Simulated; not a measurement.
**Rb3Sr: a listed cell, distorted in several ways**

How do energy, forces, pressure and gap of Rb3Sr change under further strains and shifts, swapped elements? Each case is one self-consistent run.

Computed with an electronic-structure code (DFT PBEsol, scalar-relativistic, plane waves, PAW, unless a step's input says otherwise).

## (1) The structure to begin with

It takes space group Fm-3m (No. 225, cubic). The conventional cell has a = 10.881 Å, b = 10.881 Å, c = 10.881 Å, α = 90.00°, β = 90.00°, γ = 90.00°.

As a file:

```
Rb Sr
1.0
     0.00000    5.44029    5.44029
     5.44029    0.00000    5.44029
     5.44029    5.44029    0.00000
Rb Sr
3 1
Cartesian
  2.7201 2.7201 2.7201
  8.1604 8.1604 8.1604
  5.4403 5.4403 5.4403
  0.0000 0.0000 0.0000
```

The structure comes from the Materials Project (structure only).

## (2) A change within a subgroup

Against the listed cell: strain xx, yy, zz, yz, xz, xy = -0.3, -0.3, -9.3, +1.6, +1.6, -5.9 %; atoms moved by 0.25 Å root mean square, at most 0.31 Å.

The input, input.yaml:

```yaml
crystal:
  lattice:
    - [-0.2351292474, 5.508726823, 5.019100903]
    - [5.508726823, -0.2351292474, 5.019100903]
    - [5.1024461152, 5.1024461152, 0.1711514605]
  atoms:
    - { symbol: Rb, position: [0.2616204953, 0.2616204953, 0.2747550505] }
    - { symbol: Rb, position: [0.7678137357, 0.7678137357, 0.7031787455] }
    - { symbol: Rb, position: [0.4824500996, 0.4824500996, 0.5245541011] }
    - { symbol: Sr, position: [-0.0118843305, -0.0118843305, -0.0024878971] }
basis:
  ecutwfc: 420
kpoints:
  mp_grid: { grid: [6, 6, 8] }
hamiltonian:
  xc: pbesol
scf:
  occupations: { method: gaussian, width: 0.1 }
output:
  forces: true
  stress: true
  eigenvalues: true
  populations: true
```

Started as:

```sh
$ dft run input.yaml --threads 1 --pin off --max-ram 1331MiB --backend cpu --events-out ev --progress --plain --runs-dir out
```

The program printed (excerpt; [...] marks lines left out):

```text
Warning: RAYON_NUM_THREADS=1 ignored (pool sized by the plan → 1); use --threads N
[...]
Pseudopotentials: kind: paw
Pseudopotential: Rb, paw, valence charge 9, recommended cutoff 420 eV (normal), Rb.paw
Pseudopotential: Sr, paw, valence charge 10, recommended cutoff 420 eV (normal), Sr.paw
Functional definition: PBEsol
[...]
Crystal: 4 atoms, lattice volume = 289.012 Å³
Basis set: ecut = 420 eV, 5647 PW (Γ), exchange–correlation on 100×100×100 points (8 copies of the dense FFT grid, shifted against one another)
Bands: 23, of which v1, the nominal top of the filled ones, is band 19 counted from 1 (18 counted from 0)
Symmetry: 2 space group operations
Space group: Cm (ITA 8), of the structure as read, at distance tolerance 6.6e-5 Å
k-points: 89 of 288 (time reversal used)
[...]
SCF iter   1: F=—  HF=-13142.474711 eV  |F-HF|=—  |Δ(HF+E_count)|=         —  Δρ=1.04e-3  dr2=5.16e-3  ethr=1.77e-3  ⟨swp⟩=9.9  Hψ=11283  notcnv=0
[...]
SCF iter   7: F=-13142.476153 eV  HF=-13142.476153 eV  |F-HF|=2.13e-10  |Δ(HF+E_count)|=   1.38e-8  Δρ=1.25e-6  dr2=1.13e-8  ethr=2.70e-10  ⟨swp⟩=8.6  Hψ=10555  notcnv=0
[...]
SCF converged after 7 iterations
Free energy (F): -13142.476153 eV
[...]
E sigma→0 (E₀):  -13142.465680 eV
Entropy (-TS):   -0.020945 eV (-5.236 meV/atom)
Fermi energy:    2.977276 eV
[...]
--- Forces (eV/Å), atoms counted from 1 ---
  atom   1  Rb    -0.18528639    -0.18528639    -0.03793115
  atom   2  Rb     0.14328647     0.14328647    -0.20267644
  atom   3  Rb     0.01583044     0.01583044     0.13926894
  atom   4  Sr     0.02617101     0.02617101     0.10134043
[...]
--- Stress (GPa, compression-positive) ---
        0.304980       0.672365      -0.218752
        0.672365       0.304980      -0.218752
       -0.218752      -0.218752       0.456320
  P = ⅓ Tr σ = 0.3554 GPa (3.554 kbar)
--- Band table (eV; the first three rows and the last of 89) ---
  k-point 0: bands = ["-34.5923", "-25.6322", "-25.5342", "-25.5117", "-16.5695", "-16.5456", "-16.5392", "-9.8265", "-9.7400", "-9.7333", "-9.6764", "-9.6538", "-9.6293", "-9.6168", "-9.5894", "-9.5778", "0.3985", "3.5512", "3.6986", "3.7193", "3.8495", "3.9038", "3.9789"]
[...]
--- Löwdin populations: 4 sites ---
  site symbol       q [e]
     0     Rb      9.0904
     1     Rb      9.0987
     2     Rb      9.0164
     3     Sr      9.4884
  spilling = 0.008273 (of n_electrons = 37.000000)
```

Wall time 98 s (1 thread of an x86-64 CPU, shared host); peak memory 0.74 GiB.

By site:

| atom | Löwdin electrons |
| --- | --- |
| Rb1 | 9.09 |
| Rb2 | 9.10 |
| Rb3 | 9.02 |
| Sr4 | 9.49 |

The Löwdin counts miss 0.31 of the 37 electrons, which the atomic orbitals do not span, so they are no charges.

## (3) Substitution of an element, cell strained: Sr → Ba, first probe

What differs from the listed cell: Ba takes all sites of Sr, and lengths are scaled by 1.014 as a first guess of the size; strain xx, yy, zz, yz, xz, xy = -0.8, -0.8, -0.8, +0.0, +0.0, +0.0 %.

The input, input.yaml:

```yaml
crystal:
  lattice:
    - [0.0, 5.4747715995, 5.4747715995]
    - [5.4747715995, 0.0, 5.4747715995]
    - [5.4747715995, 5.4747715995, 0.0]
  atoms:
    - { symbol: Rb, position: [0.25, 0.25, 0.25] }
    - { symbol: Rb, position: [0.75, 0.75, 0.75] }
    - { symbol: Rb, position: [0.5, 0.5, 0.5] }
    - { symbol: Ba, position: [0.0, 0.0, 0.0] }
basis:
  ecutwfc: 420
kpoints:
  mp_grid: { grid: [4, 4, 4] }
hamiltonian:
  xc: pbesol
scf:
  occupations: { method: gaussian, width: 0.1 }
output:
  forces: true
  stress: true
  eigenvalues: true
```

Started as:

```sh
$ dft run input.yaml --threads 1 --pin off --max-ram 1331MiB --backend cpu --events-out ev --progress --plain --runs-dir out
```

The program printed (excerpt; [...] marks lines left out):

```text
[...]
SCF converged after 7 iterations
Free energy (F): -15512.959751 eV
[...]
E sigma→0 (E₀):  -15512.941617 eV
Entropy (-TS):   -0.036268 eV (-9.067 meV/atom)
Fermi energy:    2.679389 eV
[...]
--- Forces (eV/Å), atoms counted from 1 ---
  atom   1  Rb    -0.00000000     0.00000000    -0.00000000
  atom   2  Rb    -0.00000000    -0.00000000     0.00000000
  atom   3  Rb    -0.00000000    -0.00000000    -0.00000000
  atom   4  Ba    -0.00000000     0.00000000     0.00000000
[...]
--- Stress (GPa, compression-positive) ---
       -0.131495       0.000000       0.000000
        0.000000      -0.131495       0.000000
       -0.000000       0.000000      -0.131495
  P = ⅓ Tr σ = -0.1315 GPa (-1.315 kbar)
--- Band table (eV; the first three rows and the last of 8) ---
  k-point 0: bands = ["-27.3959", "-25.8339", "-25.7780", "-25.7772", "-12.4878", "-12.4878", "-12.4878", "-9.9464", "-9.9464", "-9.9464", "-9.8925", "-9.8925", "-9.8925", "-9.8557", "-9.8557", "-9.8557", "0.4497", "3.1542", "3.1542", "3.2167", "3.2167", "3.2167", "3.9612"]
[...]
```

Wall time 8.8 s (1 thread of an x86-64 CPU, shared host); peak memory 0.51 GiB.

## (4) One element swapped, cell strained: Sr → Ba

input.yaml: that of step 3 with these lines changed.

```diff
@@ -13,3 +13,3 @@
 kpoints:
-  mp_grid: { grid: [4, 4, 4] }
+  mp_grid: { grid: [8, 8, 8] }
 hamiltonian:
@@ -22 +22,5 @@
   eigenvalues: true
+  write_density: true
+  write_potential: true
+  elf: true
+  volumetric_format: npy
```

Started as:

```sh
$ dft run input.yaml --threads 1 --pin off --max-ram 1331MiB --backend cpu --events-out ev --progress --plain --runs-dir out
```

The program printed:

```text
Warning: RAYON_NUM_THREADS=1 ignored (pool sized by the plan → 1); use --threads N
Engine: dft, x86_64-unknown-linux-gnu
[... 2 set-up lines as earlier in the session ...]
Pseudopotential: Ba, paw, valence charge 10, recommended cutoff 420 eV (normal), Ba.paw
[... 1 set-up line as earlier in the session ...]
  exchange = pbesol_x
  correlation = pbesol_c
Crystal: 4 atoms, lattice volume = 328.192 Å³
Basis set: ecut = 420 eV, 6375 PW (Γ), exchange–correlation on 108×108×108 points (8 copies of the dense FFT grid, shifted against one another)
Bands: 23, of which v1, the nominal top of the filled ones, is band 19 counted from 1 (18 counted from 0)
Symmetry: 48 space group operations
Space group: Fm-3m (ITA 225), of the structure as read, at distance tolerance 6.9e-5 Å
k-points: 29 of 512
Non-local potential: Rb, projectors of the file, l = 0: 3, l = 1: 2, l = 2: 2
Non-local potential: Ba, projectors of the file, l = 0: 3, l = 1: 2, l = 2: 2, l = 3: 2
PAW form: soft (Blöchl's): semilocal exchange-correlation on the pseudo side does not see the compensation charge
PAW frozen core: Rb, regenerated for the run's functional, and the local potential with it (the file was generated under x = pbe(κ = 0.804, μ = 0.2195149727645171), c = pbe(β = 0.06672455060314922))
PAW frozen core: Ba, regenerated for the run's functional, and the local potential with it (the file was generated under x = pbe(κ = 0.804, μ = 0.2195149727645171), c = pbe(β = 0.06672455060314922))
PAW one-centre angular grid: Rb, 110 points (default); XC on 64 Gauss nodes
PAW one-centre angular grid: Ba, 194 points (default); XC on 64 Gauss nodes
Initial density: superposition of atomic densities (neutral atoms: chi_scale 0, normalization atom), corrected by the library's trained network
Initial wavefunctions: pseudopotential atomic-orbital guess
Functional: x = pbesol(κ = 0.804, μ = 0.12345679012345678), c = pbesol(β = 0.046)
SCF iter   1: F=—  HF=-15512.974165 eV  |F-HF|=—  |Δ(HF+E_count)|=         —  Δρ=1.25e-3  dr2=5.18e-3  ethr=1.77e-3  ⟨swp⟩=9.1  Hψ=3717  notcnv=0
preconditioner: auto → Kerker (q_TF=auto, 1.896 Å⁻¹)  [metal: Δε(μ)=0.029 eV  Ē_g=1.377 eV  σ=0.100 eV  W_gap=0.16  n_scr=26 (ndim 8)  ℏωp=4.6 eV  f_vac=0.000  D(μ)=5.07/eV (n_scr^D=26)]
SCF iter   2: F=—  HF=-15512.975906 eV  |F-HF|=—  |Δ(HF+E_count)|=   1.74e-3  Δρ=6.75e-4  dr2=2.04e-3  ethr=1.40e-5  ⟨swp⟩=2.4  Hψ=1371  notcnv=0
SCF iter   3: F=—  HF=-15512.976125 eV  |F-HF|=—  |Δ(HF+E_count)|=   2.19e-4  Δρ=1.87e-4  dr2=2.65e-4  ethr=5.52e-6  ⟨swp⟩=2.0  Hψ=741  notcnv=0
SCF iter   4: F=—  HF=-15512.976124 eV  |F-HF|=—  |Δ(HF+E_count)|=   7.94e-7  Δρ=7.29e-5  dr2=4.30e-5  ethr=7.15e-7  ⟨swp⟩=2.0  Hψ=743  notcnv=0
SCF iter   5: F=—  HF=-15512.976069 eV  |F-HF|=—  |Δ(HF+E_count)|=   5.53e-5  Δρ=1.77e-5  dr2=4.04e-6  ethr=1.16e-7  ⟨swp⟩=2.5  Hψ=1067  notcnv=0
SCF iter   6: F=—  HF=-15512.976068 eV  |F-HF|=—  |Δ(HF+E_count)|=   1.10e-6  Δρ=7.63e-6  dr2=6.07e-7  ethr=1.09e-8  ⟨swp⟩=2.8  Hψ=1140  notcnv=0
SCF iter   7: F=-15512.976068 eV  HF=-15512.976068 eV  |F-HF|=2.38e-8  |Δ(HF+E_count)|=   1.98e-7  Δρ=2.38e-6  dr2=5.65e-8  ethr=2.70e-10  ⟨swp⟩=13.2  Hψ=5550  notcnv=0
SCF 1 converged in 7 iterations: F = -15512.976068 eV  dr2 = 5.65e-8
SCF converged after 7 iterations
Free energy (F): -15512.976068 eV
Harris-Foulkes:  -15512.976068 eV  (|F-HF|=2.38e-8)
Internal energy: -15512.950284 eV  (E = F + TS)
E sigma→0 (E₀):  -15512.963176 eV
Entropy (-TS):   -0.025784 eV (-6.446 meV/atom)
Fermi energy:    2.674132 eV
--- Per-component energies (eV) ---
  E_band       = -452.863729
  E_kinetic    = 737.437725
  E_local      = -2510.641827  (includes V_loc(G=0)·N_el)
  E_nonlocal   = 583.788377
  E_hartree    = 711.242026
  E_xc         = -547.282354
  E_vxc        = -534.639898  (∫ρ·V_xc dr)
  E_paw        = -12848.216223  (= ΣΔE_a)
  E_vpaw       = -151.291211  (= ΣTr[D̂ρ^β])
  E_aug_tail   = -0.000006  (compensation charges beyond the density's cutoff)
  E_ewald      = -1639.800448
  E_core_change = 0.522445  (= ΣΔE_core)
  E_smearing   = -0.025784  (= −TS)
  E_closure    = -0.000000  (closes the sum)
  Σ components = -15512.976068   (vs F -15512.976068, Δ=0.00e0)
--- Forces (eV/Å), atoms counted from 1 ---
  atom   1  Rb     0.00000000     0.00000000    -0.00000000
  atom   2  Rb     0.00000000    -0.00000000    -0.00000000
  atom   3  Rb     0.00000000    -0.00000000    -0.00000000
  atom   4  Ba    -0.00000000     0.00000000    -0.00000000
  max |Σ_I F_I| component: 4.63e-18 eV/Å
--- Stress (GPa, compression-positive) ---
       -0.173648      -0.000000      -0.000000
        0.000000      -0.173648       0.000000
        0.000000      -0.000000      -0.173648
  P = ⅓ Tr σ = -0.1736 GPa (-1.736 kbar)
--- Band table (eV; the first three rows and the last of 29) ---
  k-point 0: bands = ["-27.3742", "-25.8509", "-25.7726", "-25.7717", "-12.4675", "-12.4675", "-12.4675", "-9.9596", "-9.9596", "-9.9596", "-9.8871", "-9.8871", "-9.8871", "-9.8535", "-9.8535", "-9.8535", "0.4518", "3.1616", "3.1616", "3.2236", "3.2236", "3.2236", "3.9638"]
  k-point 1: bands = ["-27.3742", "-25.8509", "-25.7726", "-25.7718", "-12.4675", "-12.4675", "-12.4675", "-9.9607", "-9.9607", "-9.9603", "-9.8855", "-9.8855", "-9.8831", "-9.8571", "-9.8540", "-9.8540", "0.5288", "3.1045", "3.1664", "3.1664", "3.2497", "3.2497", "3.7031"]
  k-point 2: bands = ["-27.3742", "-25.8508", "-25.7726", "-25.7719", "-12.4676", "-12.4676", "-12.4676", "-9.9632", "-9.9632", "-9.9609", "-9.8817", "-9.8817", "-9.8752", "-9.8651", "-9.8552", "-9.8552", "0.7531", "2.7205", "3.1595", "3.1595", "3.3497", "3.3497", "3.3958"]
  k-point 28: bands = ["-27.3742", "-25.8506", "-25.7723", "-25.7723", "-12.4680", "-12.4677", "-12.4677", "-9.9754", "-9.9611", "-9.9611", "-9.8890", "-9.8647", "-9.8645", "-9.8623", "-9.8623", "-9.8618", "1.9481", "2.2683", "2.2683", "2.2716", "3.4691", "3.6483", "3.6483"]
```

It took 32 s on 1 thread of an x86-64 CPU, shared host; peak memory 0.58 GiB.

The maps below are laid out on this run's own conventional cell (a, b, c = 10.950, 10.950, 10.950 Å).

Density in a lattice plane of the grid's cell (edges 10.95 and 10.95 Å, at 0.000 of the third edge), which holds Rb and Ba.

Ten even steps from '0' (0.02 e/Å³) to '9' (2.04 e/Å³):
```
662000000027972000000026
210000000001210000000001
000000000000000000000000
000000000000000000000000
000000000000000000000000
000000000000000000000000
000000000000000000000000
210000000001210000000001
972000000026662000000027
494000000045054000000049
972000000026662000000027
210000000001210000000001
000000000000000000000000
000000000000000000000000
000000000000000000000000
000000000000000000000000
000000000000000000000000
210000000001210000000001
662000000027972000000026
054000000049494000000045
```
Columns run along the first of these edges and rows up along the second, over one cell in 24 and 20 even steps from the bottom left corner. Atoms in the plane (fractional): Rb at (0.00, 0.50), Rb at (0.50, 0.00), Ba at (0.00, 0.00), Ba at (0.50, 0.50).

ELF in the same plane.

Ten even steps from ' ' (0.00) to '@' (0.87):
```
**@@@@--..--==::  ::@@@@%%@@@@::  ::==--..--@@@@
@@%%==....==++--..  --##%%##--  ..--++==....==%%
........==++++==::..          ..::==++++==......
..::--==++========--::......::--========++==--::
====++++====--====++++======++++====--====++++==
....::--========++==--::..::--==++========--::..
      ..::==++++==..............==++++==::..    
%%##--  ..--++==....==%%@@%%==....==++--..  --##
%%@@@@::  ::==--..--@@@@**@@@@--..--==::  ::@@@@
  ##@@==  ..==::  ==@@==  ==@@==  ::==..  ==@@##
%%@@@@::  ::==--..--@@@@**@@@@--..--==::  ::@@@@
%%##--  ..--++==....==%%@@%%==....==++--..  --##
      ..::==++++==..............==++++==::..    
....::--========++==--::..::--==++========--::..
====++++====--====++++======++++====--====++++==
..::--==++========--::......::--========++==--::
........==++++==::..          ..::==++++==......
@@%%==....==++--..  --##%%##--  ..--++==....==%%
**@@@@--..--==::  ::@@@@%%@@@@::  ::==--..--@@@@
  ==@@==  ::==..  ==@@##  ##@@==  ..==::  ==@@==
```
Columns run along the first of these edges and rows up along the second, over one cell in 24 and 20 even steps from the bottom left corner. Atoms in the plane (fractional): Rb at (0.00, 0.50), Rb at (0.50, 0.00), Ba at (0.00, 0.00), Ba at (0.50, 0.50).

Both are smooth fields of the valence electrons: close to the nuclei they are not physical.

[end of part 1 of 2]
